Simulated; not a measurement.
# BaTiO3: a scan of the volume, part 2 of 4

This session on BaTiO3 sets out to follow energy and moments against volume.

DFT PBE+U, scalar-relativistic, plane waves, PAW. The steps go on from the part before.

## (4) V/V0 = 1.12, start: large parallel starting moments

The input, input.yaml:

```yaml
crystal:
  lattice:
    - [2.936530046, 1.6954064125, 2.4069615408]
    - [-2.936530046, 1.6954064125, 2.4069615408]
    - [0.0, -3.390812825, 2.4069615408]
  atoms:
    - { symbol: Ba, position: [0.0, 0.0, 0.0] }
    - { symbol: Ti, position: [0.514, 0.514, 0.514], spin: 2.5 }
    - { symbol: O, position: [0.4916, 0.4916, 0.9815] }
    - { symbol: O, position: [0.4916, 0.9815, 0.4916] }
    - { symbol: O, position: [0.9815, 0.4916, 0.4916] }
basis:
  ecutwfc: 420
kpoints:
  mp_grid: { grid: [6, 6, 6] }
hamiltonian:
  xc: pbe
  hubbard: { sites: [{ species: Ti, l: d, u_eff: 4.0 }] }
scf:
  occupations: { method: gaussian, width: 0.02 }
output:
  forces: true
  stress: true
  eigenvalues: true
  populations: true
magnetization:
  spin_polarized: true
```

Started as:

```console
> dft run input.yaml --threads 1 --pin off --max-ram 2560MiB --backend cpu --events-out ev --progress --plain --runs-dir out
```

The program printed:

```text
Warning: where an SCF of this run starts from atoms to list the orders of its open shells, Ti (site 1, from 0) starts with 2.00 μB on its 3d shell, in the place of the 2.50 μB that the deck gives it: its open shells can hold no more by Hund's first rule. To start from spheres of the given moment, type scf.initial_density.shell_occupations: []
Warning: RAYON_NUM_THREADS=1 ignored (pool sized by the plan → 1); use --threads N
Ba: projections on atomic orbitals take those of the free atom [Kr 4d10] 5s2 5p6 6s2, of charge +0.00 (hamiltonian.pseudopotentials.projection_atoms); the dataset's partial waves leave at most 9.7e-6 of an orbital's norm unspanned inside its sphere
Ti: projections on atomic orbitals take those of the free atom [Ne] 3s2 3p6 3d2 4s2, of charge +0.00 (hamiltonian.pseudopotentials.projection_atoms); the dataset's partial waves leave at most 4.1e-7 of an orbital's norm unspanned inside its sphere
O: projections on atomic orbitals take those of the free atom [He] 2s2 2p4, of charge +0.00 (hamiltonian.pseudopotentials.projection_atoms); the dataset's partial waves leave at most 1.9e-8 of an orbital's norm unspanned inside its sphere
Engine: dft, x86_64-unknown-linux-gnu
Pseudopotentials: kind: paw
Pseudopotential: Ba, paw, valence charge 10, recommended cutoff 420 eV (normal), Ba.paw
Pseudopotential: Ti, paw, valence charge 12, recommended cutoff 420 eV (normal), Ti.paw
Pseudopotential: O, paw, valence charge 6, recommended cutoff 420 eV (normal), O.paw
Functional definition: PBE
  parameter kappa = 0.804
  parameter beta = 0.06672455060314922
  exchange = pbe_x(kappa = kappa, mu = beta*pi^2/3)
  correlation = pbe_c(beta = beta)
Crystal: 5 atoms, lattice volume = 71.900 Å³
Basis set: ecut = 420 eV, 1365 PW (Γ), exchange–correlation on 60×60×60 points (8 copies of the dense FFT grid, shifted against one another)
Bands: 27, of which v1, the nominal top of the filled ones, is band 20 counted from 1 (19 counted from 0)
Symmetry: 6 space group operations
Space group: R3m (ITA 160), of the structure as read, at distance tolerance 4.2e-5 Å
Magnetic group: BNS 160.65 (UNI 1295), of the structure as read, at distance tolerance 4.2e-5 Å
k-points: 32 of 216 (time reversal used)
Non-local potential: Ba, projectors of the file, l = 0: 3, l = 1: 2, l = 2: 2, l = 3: 2
Non-local potential: Ti, projectors of the file, l = 0: 3, l = 1: 2, l = 2: 3, l = 3: 1
Non-local potential: O, projectors of the file, l = 0: 2, l = 1: 2, l = 2: 1
PAW form: soft (Blöchl's): semilocal exchange-correlation on the pseudo side does not see the compensation charge
PAW one-centre angular grid: Ba, 194 points (default); XC on 64 Gauss nodes
PAW one-centre angular grid: Ti, 590 points (default); XC on 64 Gauss nodes
PAW one-centre angular grid: O, 110 points (default); XC on 64 Gauss nodes
Initial density: superposition of atomic densities (chi_scale 0.1, normalization cell, long waves kept (reshape's long-wave potential 0.00 eV rms))
Starting moments: Σ|m| = 2.5 μB on 1 of 5 sites
Initial wavefunctions: pseudopotential atomic-orbital guess
Functional: x = pbe(κ = 0.804, μ = 0.2195149727645171), c = pbe(β = 0.06672455060314922)
SCF iter   1: F=—  HF=-10154.890705 eV  |F-HF|=—  |Δ(HF+E_count)|=         —  Δρ=8.75e-2 (↑8.75e-2 ↓5.83e-2)  dr2=2.70e0  dr2_m=3.18e0  M=0.000 μB ∫|m|=1.010 μB  β_m=0.30  ethr=3.10e-3  ⟨swp⟩=9.0  Hψ=10063  notcnv=0
preconditioner: auto → Resta (q_TF=auto, 2.474 Å⁻¹)  ε∞=5.0  [insulator: Δε(μ)=1.810 eV  Ē_g=11.993 eV  σ=0.020 eV  W_gap=1.00  n_scr=18 (ndim 8)  ℏωp=24.0 eV  f_vac=0.000  D(μ)=0.00/eV (n_scr^D=0)  ε∞_Penn≈5.0]
spin=Collinear: Resta preconditioning applied to the charge; magnetization (m = ρ↑ − ρ↓) channel mixes plain (no charge-response kernel on spin).
SCF iter   2: F=—  HF=-10155.262029 eV  |F-HF|=—  |Δ(HF+E_count)|=   3.71e-1  Δρ=5.95e-2 (↑5.95e-2 ↓4.48e-2)  dr2=1.25e0  dr2_m=1.62e0  M=0.000 μB ∫|m|=0.944 μB  β_m=0.30  ethr=3.10e-3  ⟨swp⟩=2.8  Hψ=3040  notcnv=0  defer=132
SCF iter   3: F=—  HF=-10155.432507 eV  |F-HF|=—  |Δ(HF+E_count)|=   1.70e-1  Δρ=4.01e-2 (↑2.76e-2 ↓4.01e-2)  dr2=2.15e-1  dr2_m=7.25e-1  M=0.000 μB ∫|m|=1.018 μB  β_m=0.30  ethr=3.10e-3  ⟨swp⟩=3.5  Hψ=4293  notcnv=0  defer=159
SCF iter   4: F=—  HF=-10155.881796 eV  |F-HF|=—  |Δ(HF+E_count)|=   4.49e-1  Δρ=4.69e-2 (↑4.69e-2 ↓1.82e-2)  dr2=1.35e0  dr2_m=5.95e-1  M=0.000 μB ∫|m|=0.603 μB  β_m=0.30  ethr=5.38e-4  ⟨swp⟩=3.9  Hψ=4310  notcnv=0  defer=153
SCF iter   5: F=—  HF=-10155.772562 eV  |F-HF|=—  |Δ(HF+E_count)|=   1.09e-1  Δρ=2.65e-2 (↑2.65e-2 ↓1.65e-2)  dr2=1.98e-1  dr2_m=2.87e-1  M=0.000 μB ∫|m|=0.596 μB  β_m=0.30  ethr=5.38e-4  ⟨swp⟩=3.6  Hψ=4062  notcnv=0  defer=162
SCF iter   6: F=—  HF=-10155.821661 eV  |F-HF|=—  |Δ(HF+E_count)|=   4.91e-2  Δρ=1.71e-2 (↑1.27e-2 ↓1.71e-2)  dr2=2.78e-2  dr2_m=1.44e-1  M=0.000 μB ∫|m|=0.574 μB  β_m=0.30  ethr=4.95e-4  ⟨swp⟩=3.1  Hψ=2982  notcnv=0  defer=162
SCF iter   7: F=—  HF=-10155.864440 eV  |F-HF|=—  |Δ(HF+E_count)|=   4.28e-2  Δρ=1.31e-2 (↑1.31e-2 ↓1.13e-2)  dr2=3.82e-3  dr2_m=9.72e-2  M=0.000 μB ∫|m|=0.470 μB  β_m=0.30  ethr=6.95e-5  ⟨swp⟩=3.0  Hψ=2994  notcnv=0  defer=158
Mixer restart at iter 7: flushing history
spin-set hold released at iteration 7 (site moments contracting): the magnetisation degrees of freedom join the quasi-Newton model from the next iteration; the mixer history was flushed
SCF iter   8: F=—  HF=-10155.893622 eV  |F-HF|=—  |Δ(HF+E_count)|=   2.92e-2  Δρ=9.78e-3 (↑9.78e-3 ↓9.45e-3)  dr2=5.88e-4  dr2_m=6.07e-2  M=0.000 μB ∫|m|=0.405 μB  β_m=0.63  ethr=9.55e-6  ⟨swp⟩=2.3  Hψ=2726  notcnv=0  defer=156
SCF iter   9: F=—  HF=-10155.953876 eV  |F-HF|=—  |Δ(HF+E_count)|=   6.03e-2  Δρ=5.44e-3 (↑5.44e-3 ↓5.13e-4)  dr2=2.31e-2  dr2_m=4.76e-3  M=0.000 μB ∫|m|=0.139 μB  β_m=0.56  ethr=1.47e-6  ⟨swp⟩=3.4  Hψ=4296  notcnv=0  defer=156
SCF iter  10: F=—  HF=-10155.953476 eV  |F-HF|=—  |Δ(HF+E_count)|=   4.01e-4  Δρ=2.09e-3 (↑1.54e-3 ↓2.09e-3)  dr2=3.61e-4  dr2_m=2.13e-3  M=0.000 μB ∫|m|=0.085 μB  β_m=0.78  ethr=1.47e-6  ⟨swp⟩=2.9  Hψ=3654  notcnv=0  defer=155
SCF iter  11: F=—  HF=-10155.955451 eV  |F-HF|=—  |Δ(HF+E_count)|=   1.97e-3  Δρ=4.83e-4 (↑4.83e-4 ↓2.42e-4)  dr2=1.81e-4  dr2_m=5.30e-5  M=0.000 μB ∫|m|=0.007 μB  β_m=0.83  ethr=9.02e-7  ⟨swp⟩=3.0  Hψ=3558  notcnv=0  defer=155
SCF iter  12: F=—  HF=-10155.955450 eV  |F-HF|=—  |Δ(HF+E_count)|=   1.17e-6  Δρ=7.09e-5 (↑2.70e-5 ↓7.09e-5)  dr2=1.89e-6  dr2_m=1.39e-6  M=0.000 μB ∫|m|=0.002 μB  β_m=0.82  ethr=4.51e-7  ⟨swp⟩=1.6  Hψ=2064  notcnv=0  defer=155
SCF iter  13: F=—  HF=-10155.955450 eV  |F-HF|=—  |Δ(HF+E_count)|=   6.60e-7  Δρ=1.95e-5 (↑1.95e-5 ↓1.30e-5)  dr2=2.11e-7  dr2_m=1.18e-7  M=0.000 μB ∫|m|=0.000 μB  β_m=0.86  ethr=4.74e-9  ⟨swp⟩=2.0  Hψ=2876  notcnv=0  defer=155
iter 14 did not close the SCF: its close was put off for a magnetic moment that had not settled (scf_convergence_deferred on its scf_iter line)
SCF iter  14: F=-10155.955451 eV  HF=-10155.955451 eV  |F-HF|=3.58e-8  |Δ(HF+E_count)|=   1.59e-7  Δρ=5.38e-6 (↑5.38e-6 ↓3.68e-6)  dr2=5.07e-8  dr2_m=4.98e-9  M=0.000 μB ∫|m|=0.000 μB  β_m=0.93  ethr=2.50e-10  ⟨swp⟩=12.8  Hψ=9652  notcnv=0
iter 15 did not close the SCF: its close was put off for a magnetic moment that had not settled (scf_convergence_deferred on its scf_iter line)
SCF iter  15: F=-10155.955451 eV  HF=-10155.955451 eV  |F-HF|=2.08e-9  |Δ(HF+E_count)|=   3.25e-9  Δρ=9.66e-7 (↑8.47e-7 ↓9.66e-7)  dr2=2.66e-9  dr2_m=6.20e-11  M=0.000 μB ∫|m|=0.000 μB  β_m=0.97  ethr=1.27e-10  ⟨swp⟩=1.8  Hψ=5131  notcnv=0
SCF iter  16: F=-10155.955451 eV  HF=-10155.955451 eV  |F-HF|=2.73e-11  |Δ(HF+E_count)|=  1.64e-10  Δρ=1.52e-7 (↑1.52e-7 ↓1.40e-7)  dr2=4.72e-11  dr2_m=3.98e-12  M=0.000 μB ∫|m|=0.000 μB  ethr=6.66e-12  ⟨swp⟩=1.1  Hψ=3672  notcnv=0
SCF 1 converged in 16 iterations: F = -10155.955451 eV  dr2 = 4.72e-11
Symmetry: 1 space group operations
k-points: 112 of 216 (time reversal used)
Starting moments: Σ|m| = 2 μB on 1 of 5 sites
SCF iter   1: F=—  HF=-10155.604045 eV  |F-HF|=—  |Δ(HF+E_count)|=         —  Δρ=6.52e-2 (↑6.52e-2 ↓3.41e-2)  dr2=3.03e0  dr2_m=1.29e0  M=0.000 μB ∫|m|=0.857 μB  β_m=0.30  ethr=3.10e-3  ⟨swp⟩=9.0  Hψ=35482  notcnv=0
preconditioner: auto → Resta (q_TF=auto, 2.474 Å⁻¹)  ε∞=5.0  [insulator: Δε(μ)=2.129 eV  Ē_g=12.048 eV  σ=0.020 eV  W_gap=1.00  n_scr=18 (ndim 8)  ℏωp=24.0 eV  f_vac=0.000  D(μ)=0.00/eV (n_scr^D=0)  ε∞_Penn≈5.0]
spin=Collinear: Resta preconditioning applied to the charge; magnetization (m = ρ↑ − ρ↓) channel mixes plain (no charge-response kernel on spin).
SCF iter   2: F=—  HF=-10155.610357 eV  |F-HF|=—  |Δ(HF+E_count)|=   6.31e-3  Δρ=4.29e-2 (↑4.29e-2 ↓2.73e-2)  dr2=1.29e0  dr2_m=6.33e-1  M=0.000 μB ∫|m|=0.823 μB  β_m=0.59  ethr=3.10e-3  ⟨swp⟩=2.6  Hψ=9707  notcnv=0  defer=497
SCF iter   3: F=—  HF=-10155.895216 eV  |F-HF|=—  |Δ(HF+E_count)|=   2.85e-1  Δρ=1.39e-2 (↑1.39e-2 ↓8.09e-3)  dr2=1.52e-1  dr2_m=5.28e-2  M=0.000 μB ∫|m|=0.440 μB  β_m=0.62  ethr=3.10e-3  ⟨swp⟩=3.3  Hψ=14413  notcnv=0  defer=615
SCF iter   4: F=—  HF=-10155.936969 eV  |F-HF|=—  |Δ(HF+E_count)|=         —  Δρ=8.88e-3 (↑2.24e-3 ↓8.88e-3)  dr2=5.13e-2  dr2_m=1.60e-2  M=0.000 μB ∫|m|=0.286 μB  β_m=0.62  ethr=3.81e-4  ⟨swp⟩=2.7  Hψ=10288  notcnv=0  defer=587
Mixer restart at iter 4: flushing history
SCF iter   5: F=—  HF=-10155.951273 eV  |F-HF|=—  |Δ(HF+E_count)|=   1.43e-2  Δρ=7.63e-3 (↑7.63e-3 ↓1.29e-3)  dr2=4.79e-2  dr2_m=9.25e-3  M=0.000 μB ∫|m|=0.189 μB  β_m=0.57  ethr=1.28e-4  ⟨swp⟩=3.0  Hψ=12181  notcnv=0  defer=575
SCF iter   6: F=—  HF=-10155.948334 eV  |F-HF|=—  |Δ(HF+E_count)|=   2.94e-3  Δρ=4.21e-3 (↑1.79e-3 ↓4.21e-3)  dr2=5.77e-3  dr2_m=5.46e-3  M=0.000 μB ∫|m|=0.160 μB  β_m=0.65  ethr=1.20e-4  ⟨swp⟩=2.8  Hψ=9357  notcnv=0  defer=554
SCF iter   7: F=—  HF=-10155.954294 eV  |F-HF|=—  |Δ(HF+E_count)|=   5.96e-3  Δρ=1.36e-3 (↑1.15e-3 ↓1.36e-3)  dr2=4.14e-4  dr2_m=9.38e-4  M=0.000 μB ∫|m|=0.066 μB  β_m=0.70  ethr=1.44e-5  ⟨swp⟩=2.3  Hψ=10250  notcnv=0  defer=551
SCF iter   8: F=—  HF=-10155.955413 eV  |F-HF|=—  |Δ(HF+E_count)|=   1.12e-3  Δρ=3.22e-4 (↑1.59e-4 ↓3.22e-4)  dr2=3.21e-5  dr2_m=3.65e-5  M=0.000 μB ∫|m|=0.012 μB  β_m=0.83  ethr=1.04e-6  ⟨swp⟩=2.3  Hψ=11105  notcnv=0  defer=551
an SCF from ferromagnetic starting moments (0.00, 2.00, 0.00, 0.00, 0.00 Bohr magnetons, atom by atom) was given up at its iteration 8, 0.04 meV above the state that the run had reached, since its moments had collapsed: that state stands; the SCF set out from the atoms and, under a Hubbard term, can stand on another filling of the shells than the run's state, so that by this SCF it is not known whether that order lies lower
WARN: the starting moments were not kept: the SCF closed with an absolute magnetisation of 2.4e-6 μB, where they sum to 2.5 μB in size (1 site). That is at most 0.1 of that sum. Measured as dr2_m measures the in/out step, that magnetisation stands 1.1e-12 eV from none, at or under the dr2_threshold of 1.0e-7 eV: it is no larger than a step whose dr2_m would equal this threshold. The system may hold no moment; this SCF shows only that its start led to no more than that. To try another start: raise the starting moments (crystal.atoms[].spin, magnetization.per_species, magnetization.initial_magnetization, or on a non-collinear deck that types none of these the spinor_matrix: blocks that start its atoms; where the total moment is fixed, keep their sum and leave initial_magnetization as it is; typed ones take the place of any that the run laid by itself, positive ones on a crystal's lanthanoids without a Hubbard term where scf.initial_density.shell_occupations: [] is typed) or, if the notice of its spin-set hold's release reads "site moments contracting" or "site moments show no strong build", lengthen the hold (scf.mixing.spin_hold: { on: { confirm: 4 } }). Each may lead to a state that holds a moment. A second SCF, from the converged charge density, with the starting moments and any scf.initial_density.shell_occupations laid on it anew, would have followed, and was not run: the deck does not ask for one (magnetization.retry_lost_moments is false, the default). To let it run, set magnetization.retry_lost_moments: true and run the deck again, where that key's refused combinations let it; where memory then withholds it, that run's warning says so.
SCF converged after 16 iterations
Magnetization: 0.0000 μB (20.0000 up, 20.0000 down)
Absolute magnetization: 0.0000 μB (∫|ρ↑−ρ↓|, with the PAW one-centre terms)
Spin contamination: 0.0000 ħ² per cell (⟨S²⟩ above its minimum at these occupations)
Per-site moments (μB) at R_I (Å): [(-5.541696619517142e-10, 1.194354279424289), (2.1256337288756773e-7, 0.8035388544567684), (-1.3287931936727267e-7, 0.8035388544567684), (-1.3287931953546752e-7, 0.8035388544567685), (-1.3287931936144235e-7, 0.8035388544567685)]
Free energy (F): -10155.955451 eV
Harris-Foulkes:  -10155.955451 eV  (|F-HF|=2.73e-11)
Internal energy: -10155.955451 eV  (E = F + TS)
E sigma→0 (E₀):  -10155.955451 eV
Fermi energy:    10.139205 eV
--- Per-component energies (eV) ---
  E_band       = -205.156021
  E_kinetic    = 959.827358
  E_local      = -2248.418554  (includes V_loc(G=0)·N_el)
  E_nonlocal   = 201.665939
  E_hartree    = 864.149742
  E_xc         = -488.868119
  E_vxc        = -542.504286  (∫ρ·V_xc dr)
  E_hubbard    = 3.338751  (on-site DFT+U / exact-exchange correction)
  E_vhub       = 2.351456  (the Hubbard potential's part of the band-sum identity)
  E_paw        = -6742.637926  (= ΣΔE_a)
  E_vpaw       = -306.385152  (= ΣTr[D̂ρ^β])
  E_aug_tail   = 0.007581  (compensation charges beyond the density's cutoff)
  E_ewald      = -2705.020222
  E_smearing   = -0.000000  (= −TS)
  E_closure    = 0.000000  (closes the sum)
  Σ components = -10155.955451   (vs F -10155.955451, Δ=0.00e0)
--- Forces (eV/Å), atoms counted from 1 ---
  atom   1  Ba    -0.00000000     0.00000000     0.14142510
  atom   2  Ti    -0.00000000    -0.00000000     0.62243490
  atom   3  O      0.00000000     0.33856290    -0.25461995
  atom   4  O      0.29320407    -0.16928145    -0.25461995
  atom   5  O     -0.29320407    -0.16928145    -0.25461995
  max |Σ_I F_I| component: 1.60e-7 eV/Å
--- Stress (GPa, compression-positive) ---
      -10.141273       0.000000       0.000000
        0.000000     -10.141273      -0.000000
        0.000000       0.000000      -9.479637
  P = ⅓ Tr σ = -9.9207 GPa (-99.207 kbar)
--- Band table (eV; the first three rows and the last of 64) ---
  k-point 0 ↑: bands = ["-48.9633", "-25.1260", "-25.1015", "-25.1015", "-16.1260", "-7.6872", "-6.9347", "-6.9347", "-1.2827", "-1.2798", "-1.2798", "6.5657", "6.5657", "6.5685", "7.8039", "7.8039", "7.9778", "8.4221", "8.4537", "8.4537", "11.3684", "11.3684", "11.4569", "12.4323", "12.4323", "13.8820", "13.8820"]
  k-point 1 ↑: bands = ["-48.9632", "-25.1283", "-25.1051", "-25.1013", "-16.1102", "-7.6795", "-6.9447", "-6.9298", "-1.2527", "-1.2508", "-1.2198", "6.2055", "6.5306", "6.5402", "7.5834", "7.5969", "7.8448", "8.0137", "8.3531", "8.4028", "11.3944", "11.6043", "11.6416", "12.4367", "12.9737", "14.2889", "14.3120"]
  k-point 2 ↑: bands = ["-48.9627", "-25.1353", "-25.1099", "-25.1008", "-16.0783", "-7.7005", "-6.9220", "-6.9198", "-1.1915", "-1.1914", "-1.1018", "5.5515", "6.4219", "6.4317", "7.2120", "7.2736", "7.5892", "7.5921", "8.1400", "8.1553", "11.4396", "12.0922", "12.1453", "12.4464", "13.6326", "15.1326", "15.2963"]
  k-point 31 ↓: bands = ["-48.9622", "-25.1479", "-25.1237", "-25.1237", "-15.9767", "-6.9252", "-6.9185", "-6.9185", "-1.7337", "-1.7327", "-1.7327", "4.6333", "5.5593", "5.5593", "6.7004", "6.7004", "6.7278", "8.8958", "8.8958", "8.9101", "12.7209", "12.8219", "12.8219", "14.9049", "14.9049", "15.1735", "15.7435"]
Occupation matrices written to <dir>
--- Löwdin populations: 5 sites ---
  site symbol       q [e]    m [muB]
     0     Ba      8.2474    -0.0000
     1     Ti     10.5980     0.0000
     2      O      6.9273    -0.0000
     3      O      6.9273    -0.0000
     4      O      6.9273    -0.0000
  spilling = 0.009319 (of n_electrons = 40.000000)
```

Wall time 62 s (1 thread of Intel Xeon Platinum 8259CL at 2.50GHz (Skylake/Cascade Lake), shared host); peak memory 0.72 GiB.

Result: -2031.1911 eV/atom at zero smearing, pressure -9.92 GPa, largest force 0.622 eV/Å and a gap of 2.46 eV on the mesh. The moments have vanished. The log warns that the starting moments were lost.

[end of part 2 of 4]
